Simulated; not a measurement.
**InGaAs2(110) (P-4m2 bulk, slab 11 Å thick): simulated STM**

The task: relax InGaAs2(110) (P-4m2 bulk, slab 11 Å thick) and compute the vacuum tail of its states by energy, as an STM tip samples it.

Computed with an electronic-structure code (DFT PBE, scalar-relativistic, plane waves, PAW, unless a step's input says otherwise).

### 1 The starting structure

The structure is monoclinic, space group P2 (No. 3). The conventional cell has a = 5.962 Å, b = 30.456 Å, c = 5.975 Å, α = 90.00°, β = 90.00°, γ = 90.00°. As (site symmetry 1) has 1 Ga at 2.52 Å and 1 In at 2.65 Å in its first shell of neighbours. Around In (site symmetry 2) lie 4 As at 2.65 Å. Ga (site symmetry 2) has 4 As at 2.52 Å in its first shell of neighbours. As (site symmetry 1) is surrounded by 2 Ga at 2.52 Å and 2 In at 2.65 Å. Only part of the 12 independent sites is listed.

Coordinates:

```cif
data_structure
_symmetry_space_group_name_H-M 'P2'
_symmetry_Int_Tables_number 3
_cell_length_a 5.9621
_cell_length_b 30.4563
_cell_length_c 5.9751
_cell_angle_alpha 90.000
_cell_angle_beta 90.000
_cell_angle_gamma 90.000
_cell_volume 1084.98
loop_
_atom_site_label
_atom_site_type_symbol
_atom_site_symmetry_multiplicity
_atom_site_Wyckoff_symbol
_atom_site_fract_x
_atom_site_fract_y
_atom_site_fract_z
_atom_site_occupancy
As1 As 2 e 0.23152 0.67166 0.75000 1
In1 In 1 d 0.50000 0.62262 0.50000 1
Ga1 Ga 1 a 0.00000 0.62262 0.00000 1
As2 As 2 e 0.23152 0.57357 0.25000 1
In2 In 1 c 0.50000 0.52452 0.00000 1
Ga2 Ga 1 b 0.00000 0.52452 0.50000 1
As3 As 2 e 0.23152 0.47548 0.75000 1
In3 In 1 d 0.50000 0.42643 0.50000 1
Ga3 Ga 1 a 0.00000 0.42643 0.00000 1
As4 As 2 e 0.23152 0.37738 0.25000 1
In4 In 1 c 0.50000 0.32834 0.00000 1
Ga4 Ga 1 b 0.00000 0.32834 0.50000 1
```

Slab cut from the bulk at the bulk's listed lattice constants, lower half held.

### 2 Relaxing the atoms

The input, input.yaml:

```yaml
crystal:
  lattice:
    - [5.962148, 0.0, 0.0]
    - [0.0, 5.975054, 0.0]
    - [0.0, 0.0, 30.4563446831]
  atoms:
    - { symbol: As, position: [0.231525, 0.75, 0.328338811] }
    - { symbol: As, position: [0.768475, 0.25, 0.328338811] }
    - { symbol: In, position: [0.5, 0.5, 0.3773848717] }
    - { symbol: Ga, position: [0.0, 0.0, 0.3773848717] }
    - { symbol: As, position: [0.231525, 0.25, 0.426430923] }
    - { symbol: As, position: [0.768475, 0.75, 0.426430923] }
    - { symbol: In, position: [0.5, 0.0, 0.4754769743] }
    - { symbol: Ga, position: [0.0, 0.5, 0.4754769743] }
    - { symbol: As, position: [0.231525, 0.75, 0.5245230257] }
    - { symbol: As, position: [0.768475, 0.25, 0.5245230257] }
    - { symbol: In, position: [0.5, 0.5, 0.573569077] }
    - { symbol: Ga, position: [0.0, 0.0, 0.573569077] }
    - { symbol: As, position: [0.231525, 0.25, 0.6226151283] }
    - { symbol: As, position: [0.768475, 0.75, 0.6226151283] }
    - { symbol: In, position: [0.5, 0.0, 0.671661189] }
    - { symbol: Ga, position: [0.0, 0.5, 0.671661189] }
basis:
  ecutwfc: 420.0
  fft_grid_basis: typed
kpoints:
  mp_grid: { grid: [5, 5, 1] }
hamiltonian:
  xc: pbe
  pseudopotentials: { kind: paw }
scf:
  occupations: { method: gaussian, width: 0.05 }
output:
  forces: true
  eigenvalues: true
efield:
  axis: 3
  dipole_correction: true
  ramp_width: 0.04
relax:
  adjacent_minimum: "off"
  f_tol: 0.04
  max_steps: 40
  constraints: [{ sites: [0, 1, 2, 3, 4, 5, 6, 7] }]
```

Started as:

```
dft run input.yaml --threads 4 --pin off --max-ram 8847MiB --backend cpu --events-out ev --progress --plain --runs-dir out
```

Standard output:

```text
Warning: RAYON_NUM_THREADS=4 ignored (pool sized by the plan → 4); use --threads N
Engine: dft, aarch64-unknown-linux-gnu
Pseudopotentials: kind: paw
Pseudopotential: As, paw, valence charge 15, recommended cutoff 420 eV (normal), As.paw
Pseudopotential: In, paw, valence charge 13, recommended cutoff 420 eV (normal), In.paw
Pseudopotential: Ga, paw, valence charge 13, recommended cutoff 420 eV (normal), Ga.paw
Functional definition: PBE
  parameter kappa = 0.804
  parameter beta = 0.06672455060314922
  exchange = pbe_x(kappa = kappa, mu = beta*pi^2/3)
  correlation = pbe_c(beta = beta)
Crystal: 16 atoms, lattice volume = 1084.982 Å³
Basis set: ecut = 420 eV, 21081 PW (Γ), exchange–correlation on 80×80×432 points (8 copies of the dense FFT grid, shifted against one another)
Bands: 135, of which v1, the nominal top of the filled ones, is band 112 counted from 1 (111 counted from 0)
Symmetry: 2 space group operations
Space group: P2 (ITA 3), of the structure as read, at distance tolerance 1.0e-4 Å
k-points: 13 of 25
Non-local potential: As, projectors of the file, l = 0: 2, l = 1: 2, l = 2: 3, l = 3: 1
Non-local potential: In, projectors of the file, l = 0: 2, l = 1: 2, l = 2: 2, l = 3: 2
Non-local potential: Ga, projectors of the file, l = 0: 2, l = 1: 2, l = 2: 3, l = 3: 1
PAW form: soft (Blöchl's): semilocal exchange-correlation on the pseudo side does not see the compensation charge
PAW one-centre angular grid: As, 590 points (default); XC on 64 Gauss nodes
PAW one-centre angular grid: In, 590 points (default); XC on 64 Gauss nodes
PAW one-centre angular grid: Ga, 590 points (default); XC on 64 Gauss nodes
Initial density: superposition of atomic densities (neutral atoms: chi_scale 0, normalization atom), corrected by the library's trained network
Initial wavefunctions: pseudopotential atomic-orbital guess
Functional: x = pbe(κ = 0.804, μ = 0.2195149727645171), c = pbe(β = 0.06672455060314922)
SCF iter   1: F=—  HF=-76371.154760 eV  |F-HF|=—  |Δ(HF+E_count)|=         —  Δρ=3.17e-3  dr2=2.43e0  ethr=1.77e-3  p=0.233 e·Å  D=3.88e-2 V/Å  ΔV_dip=-1.18 eV  dr2_dipole=1.18e0  V_vac-E_F(+/−)=4.51/5.70 eV  ⟨swp⟩=6.1  Hψ=6517  notcnv=0  defer=117
efield: sawtooth ramp at fractional position 0.9800 (placed from the atoms, in the widest stretch of the axis that holds none; the zero of the levels goes with the place), width 0.0400; the density the first Hamiltonian is built on has a dipole p = 0.233 e·Å; the dipole correction subtracts the counter field D = 3.88e-2 V/Å, which shifts the + side's vacuum level by -1.18 eV against the − side's; the planar-averaged density in the ramp window peaks in size at 5.8e-6 e/Å³
preconditioner: auto → LDOS  [insulator: Δε(μ)=0.126 eV  Ē_g=13.385 eV  σ=0.050 eV  W_gap=0.56  n_scr=148 (ndim 8)  ℏωp=13.5 eV  f_vac=0.565  D(μ)=5.52/eV (n_scr^D=8)  ε∞_Penn≈2.0  β→1.0]
SCF iter   2: F=—  HF=-76371.372412 eV  |F-HF|=—  |Δ(HF+E_count)|=   2.18e-1  Δρ=5.62e-3  dr2=1.04e1  ethr=1.09e-3  p=0.358 e·Å  D=5.97e-2 V/Å  ΔV_dip=-1.82 eV  dr2_dipole=5.87e0  V_vac-E_F(+/−)=3.98/5.80 eV  ⟨swp⟩=2.7  Hψ=2174  notcnv=0  defer=216  recentre
SCF iter   3: F=—  HF=-76371.070508 eV  |F-HF|=—  |Δ(HF+E_count)|=   3.02e-1  Δρ=1.28e-3  dr2=4.71e-1  ethr=1.09e-3  p=0.260 e·Å  D=4.33e-2 V/Å  ΔV_dip=-1.32 eV  dr2_dipole=2.25e-1  V_vac-E_F(+/−)=4.39/5.71 eV  ⟨swp⟩=2.7  Hψ=1906  notcnv=0  defer=217
SCF iter   4: F=—  HF=-76371.063553 eV  |F-HF|=—  |Δ(HF+E_count)|=   6.95e-3  Δρ=9.42e-4  dr2=2.51e-1  ethr=2.10e-4  p=0.277 e·Å  D=4.62e-2 V/Å  ΔV_dip=-1.41 eV  dr2_dipole=1.45e-1  V_vac-E_F(+/−)=4.33/5.74 eV  ⟨swp⟩=1.8  Hψ=2022  notcnv=0  defer=197
SCF iter   5: F=—  HF=-76371.059746 eV  |F-HF|=—  |Δ(HF+E_count)|=   3.81e-3  Δρ=3.90e-4  dr2=1.84e-2  ethr=1.12e-4  p=0.270 e·Å  D=4.50e-2 V/Å  ΔV_dip=-1.37 eV  dr2_dipole=9.84e-3  V_vac-E_F(+/−)=4.36/5.73 eV  ⟨swp⟩=1.0  Hψ=1555  notcnv=0  defer=197
SCF iter   6: F=—  HF=-76371.059213 eV  |F-HF|=—  |Δ(HF+E_count)|=   5.33e-4  Δρ=1.88e-4  dr2=1.68e-3  ethr=8.22e-6  p=0.267 e·Å  D=4.45e-2 V/Å  ΔV_dip=-1.35 eV  dr2_dipole=3.18e-4  V_vac-E_F(+/−)=4.37/5.73 eV  ⟨swp⟩=2.0  Hψ=1930  notcnv=0  defer=197
SCF iter   7: F=—  HF=-76371.059120 eV  |F-HF|=—  |Δ(HF+E_count)|=   9.31e-5  Δρ=9.39e-5  dr2=8.16e-4  ethr=7.50e-7  p=0.267 e·Å  D=4.46e-2 V/Å  ΔV_dip=-1.36 eV  dr2_dipole=3.60e-4  V_vac-E_F(+/−)=4.37/5.73 eV  ⟨swp⟩=2.0  Hψ=2415  notcnv=0  defer=197
SCF iter   8: F=—  HF=-76371.059097 eV  |F-HF|=—  |Δ(HF+E_count)|=   2.30e-5  Δρ=6.97e-5  dr2=1.06e-3  ethr=3.64e-7  p=0.267 e·Å  D=4.45e-2 V/Å  ΔV_dip=-1.36 eV  dr2_dipole=5.79e-4  V_vac-E_F(+/−)=4.37/5.73 eV  ⟨swp⟩=1.0  Hψ=1570  notcnv=0  defer=197
SCF iter   9: F=—  HF=-76371.059070 eV  |F-HF|=—  |Δ(HF+E_count)|=   2.69e-5  Δρ=2.91e-5  dr2=1.27e-4  ethr=3.64e-7  p=0.266 e·Å  D=4.44e-2 V/Å  ΔV_dip=-1.35 eV  dr2_dipole=5.80e-5  V_vac-E_F(+/−)=4.38/5.73 eV  ⟨swp⟩=1.8  Hψ=1565  notcnv=0  defer=197
SCF iter  10: F=-76371.059036 eV  HF=-76371.059064 eV  |F-HF|=2.76e-5  |Δ(HF+E_count)|=   5.98e-6  Δρ=1.20e-5  dr2=2.01e-5  ethr=1.79e-8  p=0.265 e·Å  D=4.42e-2 V/Å  ΔV_dip=-1.35 eV  dr2_dipole=8.53e-6  V_vac-E_F(+/−)=4.38/5.73 eV  ⟨swp⟩=12.9  Hψ=8611  notcnv=0
SCF 1 converged in 10 iterations: F = -76371.059036 eV  dr2 = 2.01e-5
relax step   1: F+E_penalty+E_count = -76371.05903642 eV  Δ(F+E_penalty+E_count) = +0.000e0 eV  max|allowed force component| = 5.400e-1 eV/Å  Δτ_max = 0.0000 Å  (10 SCF iters, dr2 threshold 4.00e-5 eV, accepted)
[... from here on, the SCF cycles and remarks between the steps are left out ...]
relax step   2: F+E_penalty+E_count = -76371.15435388 eV  Δ(F+E_penalty+E_count) = -9.532e-2 eV  max|allowed force component| = 3.354e-1 eV/Å  Δτ_max = 0.1924 Å  (8 SCF iters, dr2 threshold 1.82e-5 eV, accepted)
relax step   3: F+E_penalty+E_count = -76371.21832279 eV  Δ(F+E_penalty+E_count) = -6.397e-2 eV  max|allowed force component| = 3.602e-1 eV/Å  Δτ_max = 0.1951 Å  (11 SCF iters, dr2 threshold 7.03e-6 eV, accepted)
relax step   4: F+E_penalty+E_count = -76371.25936705 eV  Δ(F+E_penalty+E_count) = -4.104e-2 eV  max|allowed force component| = 2.457e-1 eV/Å  Δτ_max = 0.1930 Å  (9 SCF iters, dr2 threshold 5.00e-5 eV, accepted)
relax step   5: F+E_penalty+E_count = -76371.28478414 eV  Δ(F+E_penalty+E_count) = -2.542e-2 eV  max|allowed force component| = 1.689e-1 eV/Å  Δτ_max = 0.1744 Å  (7 SCF iters, dr2 threshold 2.81e-5 eV, accepted)
relax step   6: F+E_penalty+E_count = -76371.29659986 eV  Δ(F+E_penalty+E_count) = -1.182e-2 eV  max|allowed force component| = 4.517e-2 eV/Å  Δτ_max = 0.0640 Å  (6 SCF iters, dr2 threshold 1.33e-5 eV, accepted)
relax step   7: F+E_penalty+E_count = -76371.29743685 eV  Δ(F+E_penalty+E_count) = -8.370e-4 eV  max|allowed force component| = 1.222e-2 eV/Å  Δτ_max = 0.0128 Å  (7 SCF iters, accepted)
SCF converged after 7 iterations
Free energy (F): -76371.297437 eV
Harris-Foulkes:  -76371.297437 eV  (|F-HF|=6.30e-8)
Internal energy: -76371.288235 eV  (E = F + TS)
E sigma→0 (E₀):  -76371.292836 eV
Entropy (-TS):   -0.009202 eV (-0.575 meV/atom)
Fermi energy:    0.057545 eV
Dipole field:    D = 0.071175 V/Å  (p = 0.426766 e·Å, saw-weighted, corrected)
Work function:   Φ+ = 3.6371 eV   Φ− = 5.8048 eV
Levels:          The Fermi level and band energies are counted from a zero that moves with the ramp; work functions are not
--- Per-component energies (eV) ---
  E_band       = -4271.391347
  E_kinetic    = 2241.388847
  E_local      = -268002.783805  (includes V_loc(G=0)·N_el)
  E_nonlocal   = -2205.307275
  E_hartree    = 132964.070383
  E_xc         = -1762.564878
  E_vxc        = -1249.930717  (∫ρ·V_xc dr)
  E_paw        = -39245.069823  (= ΣΔE_a)
  E_vpaw       = -983.510324  (= ΣTr[D̂ρ^β])
  E_aug_tail   = -0.000269  (compensation charges beyond the density's cutoff)
  E_efield     = 0.015188  (sawtooth field / dipole correction)
  E_vefield    = 0.591233  (∫n·V_field dr)
  E_ewald      = 99638.963398
  E_smearing   = -0.009202  (= −TS)
  E_closure    = -0.000000  (closes the sum)
  Σ components = -76371.297437   (vs F -76371.297437, Δ=0.00e0)
--- Forces (eV/Å), atoms counted from 1 ---
  atom   1  As    -0.41007679     0.02384909     0.17703268
  atom   2  As     0.41007679    -0.02384909     0.17703268
  atom   3  In     0.00000000     0.00000000    -0.40673411
  atom   4  Ga    -0.00000000     0.00000000    -0.44965153
  atom   5  As    -0.17681009     0.05276125     0.49197970
  atom   6  As     0.17681009    -0.05276125     0.49197970
  atom   7  In     0.00000000     0.00000000    -0.20675245
  atom   8  Ga    -0.00000000     0.00000000    -0.27460827
  atom   9  As     0.00863143     0.01062211    -0.00289283
  atom  10  As    -0.00863143    -0.01062211    -0.00289283
  atom  11  In     0.00000000     0.00000000     0.00345226
  atom  12  Ga    -0.00000000     0.00000000    -0.00900328
  atom  13  As     0.01221848    -0.00039928    -0.00205302
  atom  14  As    -0.01221848     0.00039928    -0.00205302
  atom  15  In     0.00000000    -0.00000000     0.00569661
  atom  16  Ga     0.00000000    -0.00000000     0.00943993
  max |Σ_I F_I| component: 2.78e-5 eV/Å
--- Band table (eV; the first three rows and the last of 13) ---
  k-point 0: bands = ["-35.6064", "-35.6047", "-35.5894", "-35.5891", "-35.5768", "-35.5751", "-35.5331", "-35.5331", "-35.5313", "-35.5304", "-35.3100", "-35.3097", "-35.3071", "-35.3064", "-35.2814", "-35.2812", "-35.2802", "-35.2800", "-35.2726", "-35.2718", "-34.8922", "-34.8920", "-34.8888", "-34.8881", "-34.8679", "-34.8676", "-34.8620", "-34.8617", "-34.8581", "-34.8573", "-34.7037", "-34.7029", "-34.6727", "-34.6725", "-34.6494", "-34.6492", "-34.5484", "-34.5481", "-34.5421", "-34.5416", "-15.2639", "-15.2313", "-15.2031", "-15.1984", "-15.1322", "-15.0938", "-15.0826", "-15.0760", "-15.0382", "-15.0163", "-14.9953", "-14.9704", "-14.9528", "-14.9326", "-14.8958", "-14.7558", "-14.7138", "-14.7066", "-14.6674", "-14.6591", "-14.6517", "-14.6360", "-14.6164", "-14.6085", "-14.5924", "-14.2650", "-14.2588", "-14.2519", "-14.1553", "-14.1397", "-14.0636", "-14.0461", "-14.0109", "-13.9651", "-13.9600", "-13.7402", "-13.7045", "-13.6855", "-13.5981", "-13.5801", "-11.9514", "-11.2629", "-10.6108", "-10.3441", "-10.1375", "-9.6750", "-9.4881", "-8.8951", "-6.5527", "-6.1308", "-5.9057", "-5.5244", "-5.4126", "-4.6775", "-3.4304", "-3.0365", "-3.0104", "-2.8293", "-2.6341", "-2.3263", "-2.2652", "-2.2111", "-2.0453", "-1.8152", "-1.5998", "-1.4614", "-0.9780", "-0.7378", "-0.6531", "-0.5505", "-0.4594", "-0.0059", "0.1359", "0.2491", "0.9670", "1.0279", "1.1652", "1.6792", "1.8557", "2.0393", "2.1102", "2.3296", "2.4527", "2.6623", "2.8815", "3.2446", "3.3992", "3.4050", "3.5852", "3.6798", "4.1157", "4.3654", "4.4697", "4.7801", "4.9258"]
[... 3 lines left out ...]
--- Relaxed structure (7 steps of the walk, 7 accepted, 0 SCFs on fresh bases) ---
  F+E_penalty+E_count = -76371.29743685 eV   max|allowed force component| = 1.222e-2 eV/Å
  atoms:
    - { symbol: As, position: [0.23152500000000004, 0.7500000000000001, 0.328338811] }
    - { symbol: As, position: [0.7684750000000001, 0.25000000000000006, 0.328338811] }
    - { symbol: In, position: [0.5, 0.5000000000000001, 0.3773848717] }
    - { symbol: Ga, position: [0.0, 0.0, 0.3773848717] }
    - { symbol: As, position: [0.23152500000000004, 0.25000000000000006, 0.4264309230000001] }
    - { symbol: As, position: [0.7684750000000001, 0.7500000000000001, 0.4264309230000001] }
    - { symbol: In, position: [0.5, 0.0, 0.4754769743000001] }
    - { symbol: Ga, position: [0.0, 0.5000000000000001, 0.4754769743000001] }
    - { symbol: As, position: [0.23271936198226084, 0.7477569101394381, 0.5259409439254608] }
    - { symbol: As, position: [0.7672806380177392, 0.25224308986056193, 0.5259409439254608] }
    - { symbol: In, position: [0.5, 0.5000000000000001, 0.5756489305600683] }
    - { symbol: Ga, position: [-1.1628942790071715e-33, 1.547176600087419e-33, 0.5720929981291991] }
    - { symbol: As, position: [0.19219096328870108, 0.2736867706239867, 0.6247754697559255] }
    - { symbol: As, position: [0.8078090367112992, 0.7263132293760135, 0.6247754697559255] }
    - { symbol: In, position: [0.5, -3.094353200174838e-33, 0.654088911777098] }
    - { symbol: Ga, position: [4.0055247388024795e-33, 0.5000000000000001, 0.6906520955076543] }
```

Run time: 8.7 min. Hardware: 4 threads of Arm Neoverse V1, shared host; peak memory 3.7 GiB.

Relaxation path:

| step | energy from step 1 (eV/cell) | largest force component (eV/Å) |
| --- | --- | --- |
| 1 | 0.0000 | 0.5400 |
| 2 | -0.0953 | 0.3354 |
| 3 | -0.1593 | 0.3602 |
| 4 | -0.2003 | 0.2457 |
| 5 | -0.2257 | 0.1689 |
| 6 | -0.2376 | 0.0452 |
| 7 | -0.2384 | 0.0122 |

Step 1 is the start.

A dipole layer in the vacuum cancels the field that periodic copies would set up if the slab's two faces differ.

Atoms 1, 2, 3, 4, 5, 6, 7, 8, counted from 1, stay fixed.

From the log: work function 3.64 eV (top face), 5.80 eV (bottom face); dipole along +c 0.427 e·Å per cell.

[end of part 1 of 2]
